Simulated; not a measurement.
# SnO2: biaxial against axial strain, part 3 of 3

Aim: for SnO2, strain the cell in the xy plane and along z independently.

DFT LDA, scalar-relativistic, plane waves, PAW. The steps go on from the part before.

### Step 24. At p = -0.040, q = -0.040

Contents of input.yaml:

```yaml
crystal:
  lattice:
    - [1.5524093522, 0.8962839574, 4.6085688806]
    - [-1.5524093522, 0.8962839574, 4.6085688806]
    - [0.0, -1.7925679148, 4.6085688806]
  atoms:
    - { symbol: Sn, position: [0.5, 0.5, 0.5] }
    - { symbol: O, position: [0.23717, 0.23717, 0.23717] }
    - { symbol: O, position: [0.76283, 0.76283, 0.76283] }
basis:
  ecutwfc: 420
kpoints:
  mp_grid: { grid: [12, 12, 12] }
hamiltonian:
  xc: lda
scf:
  occupations: { method: gaussian, width: 0.05 }
output:
  forces: true
  stress: true
  eigenvalues: true
  write_density: true
  write_potential: true
  elf: true
  volumetric_format: npy
```

Started as:

```sh
$ dft run input.yaml --threads 1 --pin off --max-ram 2560MiB --backend cpu --events-out ev --progress --plain --runs-dir out
```

Log:

```text
Warning: RAYON_NUM_THREADS=1 ignored (pool sized by the plan → 1); use --threads N
basis.fft_grid_basis auto: the FFT boxes are laid along the combinations [[1, -1, 0], [0, 1, 0], [0, -1, 1]] of the cell's own vectors, 3.105, 4.945 and 3.105 Å long. The dense box has 24×36×24 points. Along the cell's own vectors, as sized, it would have 36×36×36, 2.25 times as many. Of the 12 symmetry operations that the crystal satisfies within crystal.symmetry.tolerance (time reversal apart; of a slab, those that keep its plane) the dense box along the cell's own vectors carries 12, and the one as laid loses 8 of those. basis.fft_grid_basis: typed keeps the cell's own vectors: state it where this run's energies or levels are differenced outside the engine with another run's, or held beside a run that keeps those vectors. Those combinations have planes normal to reciprocal vector 3, as the cell's own vectors have. Each planar average written beside output.write_density, output.write_potential has a row for each plane of the box: 24. The volumetric files lie along those combinations, not along the cell's own vectors: a cube or XSF file states them, and fields.json those of NumPy files.
Engine: dft, x86_64-unknown-linux-gnu
Pseudopotentials: kind: paw
Pseudopotential: Sn, paw, valence charge 14, recommended cutoff 420 eV (normal), Sn.paw
Pseudopotential: O, paw, valence charge 6, recommended cutoff 420 eV (normal), O.paw
Functional definition: SPW92
  exchange = slater_x
  correlation = pw_c
Crystal: 3 atoms, lattice volume = 38.474 Å³
Basis set: ecut = 420 eV, 741 PW (Γ), FFT grids on a1−a2, a2, −a2+a3
Bands: 17, of which v1, the nominal top of the filled ones, is band 13 counted from 1 (12 counted from 0)
Symmetry: 12 space group operations
Space group: R-3m (ITA 166), of the structure as read, at distance tolerance 3.4e-5 Å
k-points: 189 of 1728
Non-local potential: Sn, projectors of the file, l = 0: 2, l = 1: 2, l = 2: 2, l = 3: 2
Non-local potential: O, projectors of the file, l = 0: 2, l = 1: 2, l = 2: 1
PAW form: soft (Blöchl's): semilocal exchange-correlation on the pseudo side does not see the compensation charge
PAW frozen core: Sn, regenerated for the run's functional, and the local potential with it (the file was generated under x = pbe(κ = 0.804, μ = 0.2195149727645171), c = pbe(β = 0.06672455060314922))
PAW frozen core: O, regenerated for the run's functional, and the local potential with it (the file was generated under x = pbe(κ = 0.804, μ = 0.2195149727645171), c = pbe(β = 0.06672455060314922))
PAW one-centre angular grid: Sn, 590 points (default); XC on 64 Gauss nodes
PAW one-centre angular grid: O, 110 points (default); XC on 64 Gauss nodes
Initial density: superposition of atomic densities (neutral atoms: chi_scale 0, normalization atom), corrected by the library's trained network
Initial wavefunctions: pseudopotential atomic-orbital guess
Functional: x = slater, c = lda
SCF iter   1: F=—  HF=-6989.505919 eV  |F-HF|=—  |Δ(HF+E_count)|=         —  Δρ=1.75e-2  dr2=9.75e-2  ethr=1.77e-3  ⟨swp⟩=6.0  Hψ=16912  notcnv=0
preconditioner: auto → none  [insulator: Δε(μ)=2.489 eV  Ē_g=20.340 eV  σ=0.050 eV  W_gap=1.00  n_scr=14 (ndim 8)  ℏωp=30.5 eV  f_vac=0.134  D(μ)=0.00/eV (n_scr^D=0)  ε∞_Penn≈3.3]
SCF iter   2: F=—  HF=-6989.481332 eV  |F-HF|=—  |Δ(HF+E_count)|=   2.46e-2  Δρ=8.90e-3  dr2=1.78e-2  ethr=3.75e-4  ⟨swp⟩=2.1  Hψ=6802  notcnv=0
SCF iter   3: F=—  HF=-6989.475509 eV  |F-HF|=—  |Δ(HF+E_count)|=   5.82e-3  Δρ=1.95e-3  dr2=7.89e-4  ethr=6.86e-5  ⟨swp⟩=2.1  Hψ=5188  notcnv=0
SCF iter   4: F=—  HF=-6989.475256 eV  |F-HF|=—  |Δ(HF+E_count)|=   2.53e-4  Δρ=4.85e-4  dr2=3.59e-5  ethr=3.04e-6  ⟨swp⟩=2.2  Hψ=5606  notcnv=0
SCF iter   5: F=—  HF=-6989.475242 eV  |F-HF|=—  |Δ(HF+E_count)|=   1.44e-5  Δρ=5.09e-5  dr2=6.27e-7  ethr=1.38e-7  ⟨swp⟩=2.3  Hψ=4722  notcnv=0
SCF iter   6: F=-6989.475242 eV  HF=-6989.475242 eV  |F-HF|=4.80e-9  |Δ(HF+E_count)|=   2.22e-7  Δρ=1.18e-5  dr2=2.21e-8  ethr=3.85e-10  ⟨swp⟩=10.5  Hψ=25560  notcnv=0
SCF 1 converged in 6 iterations: F = -6989.475242 eV  dr2 = 2.21e-8
SCF converged after 6 iterations
Free energy (F): -6989.475242 eV
Harris-Foulkes:  -6989.475242 eV  (|F-HF|=4.80e-9)
Internal energy: -6989.475242 eV  (E = F + TS)
E sigma→0 (E₀):  -6989.475242 eV
Fermi energy:    8.645271 eV
--- Per-component energies (eV) ---
  E_band       = -101.213574
  E_kinetic    = 543.568935
  E_local      = -1881.128539  (includes V_loc(G=0)·N_el)
  E_nonlocal   = 75.539609
  E_hartree    = 945.534761
  E_xc         = -522.363112
  E_vxc        = -283.856697  (∫ρ·V_xc dr)
  E_paw        = -4300.731638  (= ΣΔE_a)
  E_vpaw       = -446.415474  (= ΣTr[D̂ρ^β])
  E_aug_tail   = 0.004955  (compensation charges beyond the density's cutoff)
  E_ewald      = -1850.518955
  E_core_change = 0.618741  (= ΣΔE_core)
  E_smearing   = -0.000000  (= −TS)
  E_closure    = 0.000000  (closes the sum)
  Σ components = -6989.475242   (vs F -6989.475242, Δ=0.00e0)
--- Forces (eV/Å), atoms counted from 1 ---
  atom   1  Sn     0.00000000     0.00000000    -0.00000000
  atom   2  O     -0.00000000     0.00000000     0.80243466
  atom   3  O      0.00000000     0.00000000    -0.80243466
  max |Σ_I F_I| component: 4.63e-18 eV/Å
--- Stress (GPa, compression-positive) ---
       15.032716       0.000000       0.000000
        0.000000      15.032716      -0.000000
        0.000000      -0.000000       4.599739
  P = ⅓ Tr σ = 11.5551 GPa (115.551 kbar)
--- Band table (eV; the first three rows and the last of 189) ---
  k-point 0: bands = ["-12.7509", "-12.2893", "-12.2893", "-11.9306", "-11.9306", "-10.9125", "-8.8443", "3.3432", "5.8917", "5.8917", "6.4761", "6.4761", "7.0681", "9.9638", "13.4580", "19.2343", "19.2343"]
  k-point 1: bands = ["-12.6935", "-12.3725", "-12.2660", "-11.9609", "-11.9329", "-10.8747", "-8.6837", "3.2900", "5.4151", "5.7015", "6.2247", "6.5456", "7.1527", "10.4410", "13.7658", "18.3583", "19.4237"]
  k-point 2: bands = ["-12.6869", "-12.4483", "-12.2056", "-12.0110", "-11.9350", "-10.7465", "-8.2907", "2.9990", "4.6236", "5.2885", "5.6781", "6.6417", "7.1971", "11.4819", "14.5048", "17.3307", "19.9160"]
  k-point 188: bands = ["-12.7413", "-12.2889", "-12.2889", "-11.9303", "-11.9303", "-10.7831", "-9.0506", "4.0202", "5.6269", "5.8136", "5.8136", "6.5361", "6.5361", "11.3888", "13.5226", "19.4512", "19.4756"]
```

It took 22 s on 1 thread of Intel Xeon at 2.50GHz (Skylake/Cascade Lake), shared host; peak memory 0.4 GiB.

The maps below are laid out on this run's own conventional cell (a, b, c = 3.105, 3.105, 13.826 Å).

Density in a lattice plane of the grid's cell (edges 3.10 and 13.83 Å, at 0.000 of the third edge), which holds Sn and O.

Values in e/Å³, 12 rows by 6 columns:
```
 0.04  0.08  0.28  0.52  0.28  0.08
 0.45  0.35  0.45  0.76  0.45  0.35
 7.07  2.48  0.30  0.11  0.29  2.47
 0.07  0.05  0.03  0.03  0.03  0.05
 0.22  0.19  0.28  0.42  0.28  0.19
16.17  5.15  0.48  0.24  0.48  5.15
 0.22  0.19  0.28  0.42  0.28  0.19
 0.07  0.05  0.03  0.03  0.03  0.05
 7.07  2.47  0.29  0.11  0.30  2.48
 0.45  0.35  0.45  0.76  0.45  0.35
 0.04  0.08  0.28  0.52  0.28  0.08
 0.01  0.01  0.03  0.04  0.03  0.01
```
Columns run along the first of these edges and rows up along the second, over one cell in 6 and 12 even steps from the bottom left corner. Atoms in the plane (fractional): Sn at (0.00, 0.50), O at (0.00, 0.24), O at (0.00, 0.76).

ELF in the same plane.

Ten even steps from ' ' (0.00) to '@' (0.83):
```
    --++--  
  ..==**==..
::..::::::..
@@%%::::::%%
++@@++  ++@@
@@%%..  ..%%
      ..    
....==##==..
::::--**--::
    ::..::  
::::--**--::
....==##==..
      ..    
@@%%..  ..%%
++@@++  ++@@
@@%%::::::%%
::..::::::..
  ..==**==..
    --++--  
            
```
Columns run along the first of these edges and rows up along the second, over one cell in 6 and 20 even steps from the bottom left corner. Atoms in the plane (fractional): Sn at (0.00, 0.50), O at (0.00, 0.24), O at (0.00, 0.76).

Both are smooth fields of the valence electrons: close to the nuclei they are not physical.

Maxima of ELF outside the ion cores: 0.88 beside O, off the lines to its neighbours, 0.6 Å from O; 0.82 in the shell around O, 0.6 Å from O.

### Step 25. p = -0.040, q = 0.040

Contents of input.yaml:

```yaml
crystal:
  lattice:
    - [1.5524093522, 0.8962839574, 4.9926162874]
    - [-1.5524093522, 0.8962839574, 4.9926162874]
    - [0.0, -1.7925679148, 4.9926162874]
  atoms:
    - { symbol: Sn, position: [0.5, 0.5, 0.5] }
    - { symbol: O, position: [0.23717, 0.23717, 0.23717] }
    - { symbol: O, position: [0.76283, 0.76283, 0.76283] }
basis:
  ecutwfc: 420
kpoints:
  mp_grid: { grid: [12, 12, 12] }
hamiltonian:
  xc: lda
scf:
  occupations: { method: gaussian, width: 0.05 }
output:
  forces: true
  stress: true
  eigenvalues: true
```

Started as:

```sh
$ dft run input.yaml --threads 1 --pin off --max-ram 2560MiB --backend cpu --events-out ev --progress --plain --runs-dir out
```

Log, shortened:

```text
[...]
SCF converged after 6 iterations
Free energy (F): -6989.463321 eV
[...]
E sigma→0 (E₀):  -6989.463321 eV
Fermi energy:    7.282616 eV
[...]
--- Forces (eV/Å), atoms counted from 1 ---
  atom   1  Sn    -0.00000000     0.00000000     0.00000000
  atom   2  O     -0.00000000    -0.00000000    -0.47111620
  atom   3  O      0.00000000     0.00000000     0.47111620
[...]
--- Stress (GPa, compression-positive) ---
        5.638856       0.000000       0.000000
        0.000000       5.638856       0.000000
        0.000000       0.000000      -5.555174
  P = ⅓ Tr σ = 1.9075 GPa (19.075 kbar)
--- Band table (eV; the first three rows and the last of 189) ---
  k-point 0: bands = ["-13.7825", "-13.5687", "-13.5687", "-13.2528", "-13.2528", "-11.9984", "-10.0967", "1.8480", "4.8597", "4.8597", "5.4145", "5.4145", "5.7572", "8.5567", "12.0422", "17.5176", "17.9525"]
[...]
```

It took 16 s on 1 thread of Intel Xeon at 2.50GHz (Skylake/Cascade Lake), shared host; peak memory 0.4 GiB.

### Step 26. p = 0.040, q = -0.040

Changes to input.yaml since step 25:

```diff
@@ -2,5 +2,5 @@
   lattice:
-    - [1.5524093522, 0.8962839574, 4.9926162874]
-    - [-1.5524093522, 0.8962839574, 4.9926162874]
-    - [0.0, -1.7925679148, 4.9926162874]
+    - [1.6817767982, 0.9709742872, 4.6085688806]
+    - [-1.6817767982, 0.9709742872, 4.6085688806]
+    - [0.0, -1.9419485744, 4.6085688806]
   atoms:
```

Started as:

```sh
$ dft run input.yaml --threads 1 --pin off --max-ram 2560MiB --backend cpu --events-out ev --progress --plain --runs-dir out
```

Log, shortened:

```text
[...]
SCF converged after 6 iterations
Free energy (F): -6989.217999 eV
[...]
E sigma→0 (E₀):  -6989.217999 eV
Fermi energy:    5.979688 eV
[...]
--- Forces (eV/Å), atoms counted from 1 ---
  atom   1  Sn     0.00000000     0.00000000     0.00000000
  atom   2  O     -0.00000000     0.00000000    -0.76398753
  atom   3  O      0.00000000    -0.00000000     0.76398753
[...]
--- Stress (GPa, compression-positive) ---
      -21.351534       0.000000       0.000000
        0.000000     -21.351534       0.000000
        0.000000       0.000000      -8.498545
  P = ⅓ Tr σ = -17.0672 GPa (-170.672 kbar)
--- Band table (eV; the first three rows and the last of 189) ---
  k-point 0: bands = ["-14.5606", "-14.3961", "-14.3961", "-14.2741", "-14.2741", "-11.9880", "-10.1224", "1.7475", "4.0816", "4.0816", "4.3134", "4.3134", "5.4200", "6.4648", "10.5138", "15.2056", "15.2056"]
[...]
```

Run time: 16 s. Hardware: 1 thread of Intel Xeon at 2.50GHz (Skylake/Cascade Lake), shared host; peak memory 0.41 GiB.

### Step 27. p = 0.040, q = 0.040

Changes to input.yaml since step 26:

```diff
@@ -2,5 +2,5 @@
   lattice:
-    - [1.6817767982, 0.9709742872, 4.6085688806]
-    - [-1.6817767982, 0.9709742872, 4.6085688806]
-    - [0.0, -1.9419485744, 4.6085688806]
+    - [1.6817767982, 0.9709742872, 4.9926162874]
+    - [-1.6817767982, 0.9709742872, 4.9926162874]
+    - [0.0, -1.9419485744, 4.9926162874]
   atoms:
```

Started as:

```sh
$ dft run input.yaml --threads 1 --pin off --max-ram 2560MiB --backend cpu --events-out ev --progress --plain --runs-dir out
```

Log, shortened:

```text
[...]
SCF converged after 6 iterations
Free energy (F): -6988.961399 eV
[...]
E sigma→0 (E₀):  -6988.961399 eV
Fermi energy:    4.910948 eV
[...]
--- Forces (eV/Å), atoms counted from 1 ---
  atom   1  Sn     0.00000000     0.00000000     0.00000000
  atom   2  O     -0.00000000    -0.00000000    -1.59550135
  atom   3  O      0.00000000     0.00000000     1.59550135
[...]
--- Stress (GPa, compression-positive) ---
      -23.030003       0.000000       0.000000
        0.000000     -23.030003      -0.000000
        0.000000      -0.000000     -13.300612
  P = ⅓ Tr σ = -19.7869 GPa (-197.869 kbar)
--- Band table (eV; the first three rows and the last of 189) ---
  k-point 0: bands = ["-15.6058", "-15.5045", "-15.5045", "-15.4008", "-15.4008", "-12.7910", "-11.2192", "0.3484", "3.1592", "3.1592", "3.4296", "3.4296", "4.2898", "5.4718", "9.2846", "14.0549", "14.0550"]
[...]
```

It took 17 s on 1 thread of Intel Xeon at 2.50GHz (Skylake/Cascade Lake), shared host; peak memory 0.41 GiB.

### Step 28. The scan collected

Energy above the undisturbed cell in meV/atom; points alike by symmetry are filled in, and a dash was not computed:

| p \ q | -0.080 | -0.040 | 0.000 | 0.040 | 0.080 |
| --- | --- | --- | --- | --- | --- |
| -0.080 | 270.8 | 201.4 | 156.0 | 132.8 | 130.2 |
| -0.040 | 24.7 | 0.1 | -6.4 | 4.0 | 30.3 |
| 0.000 | -26.8 | -20.2 | 0.0 | 32.9 | 77.9 |
| 0.040 | 57.5 | 85.8 | 123.9 | 171.3 | 227.9 |
| 0.080 | 233.0 | 276.5 | 326.5 | 383.0 | 446.2 |

Pressure in GPa:

```csv
p \ q,-0.080,-0.040,0.000,0.040,0.080
-0.080,48.9,39.0,30.5,23.3,17.0
-0.040,17.8,11.6,6.3,1.9,-1.8
0.000,-2.5,-6.1,-9.1,-11.6,-13.7
0.040,-15.1,-17.1,-18.6,-19.8,-20.7
0.080,-22.6,-23.4,-23.9,-24.3,-24.5
```

Gap on the mesh in eV:

```csv
p \ q,-0.080,-0.040,0.000,0.040,0.080
-0.080,3.73,3.61,3.50,3.40,3.29
-0.040,2.69,2.64,2.59,2.55,2.51
0.000,1.76,1.76,1.77,1.79,1.82
0.040,0.92,0.98,1.05,1.13,1.21
0.080,0.24,0.35,0.46,0.57,0.68
```

### Step 29. Results

This closing draws on all 3 parts.

| quantity | value |
| --- | --- |
| highest point | 446.2 meV/atom at (p, q) = (0.080, 0.080) |
| lowest point away from the origin | -26.8 meV/atom at (0.000, -0.080) |

Of the points run, the lowest is (0.000, -0.080), 26.8 meV/atom below the undisturbed cell, which was taken as given and not relaxed at this level. At |p| = |q| = 0.080, points where p and q have the same sign cost 358.5 meV/atom on average, those of opposite sign 181.6: stretching in the plane is cheaper with a contraction along z. The gap on the mesh runs from 0.24 to 3.73 eV over the map.
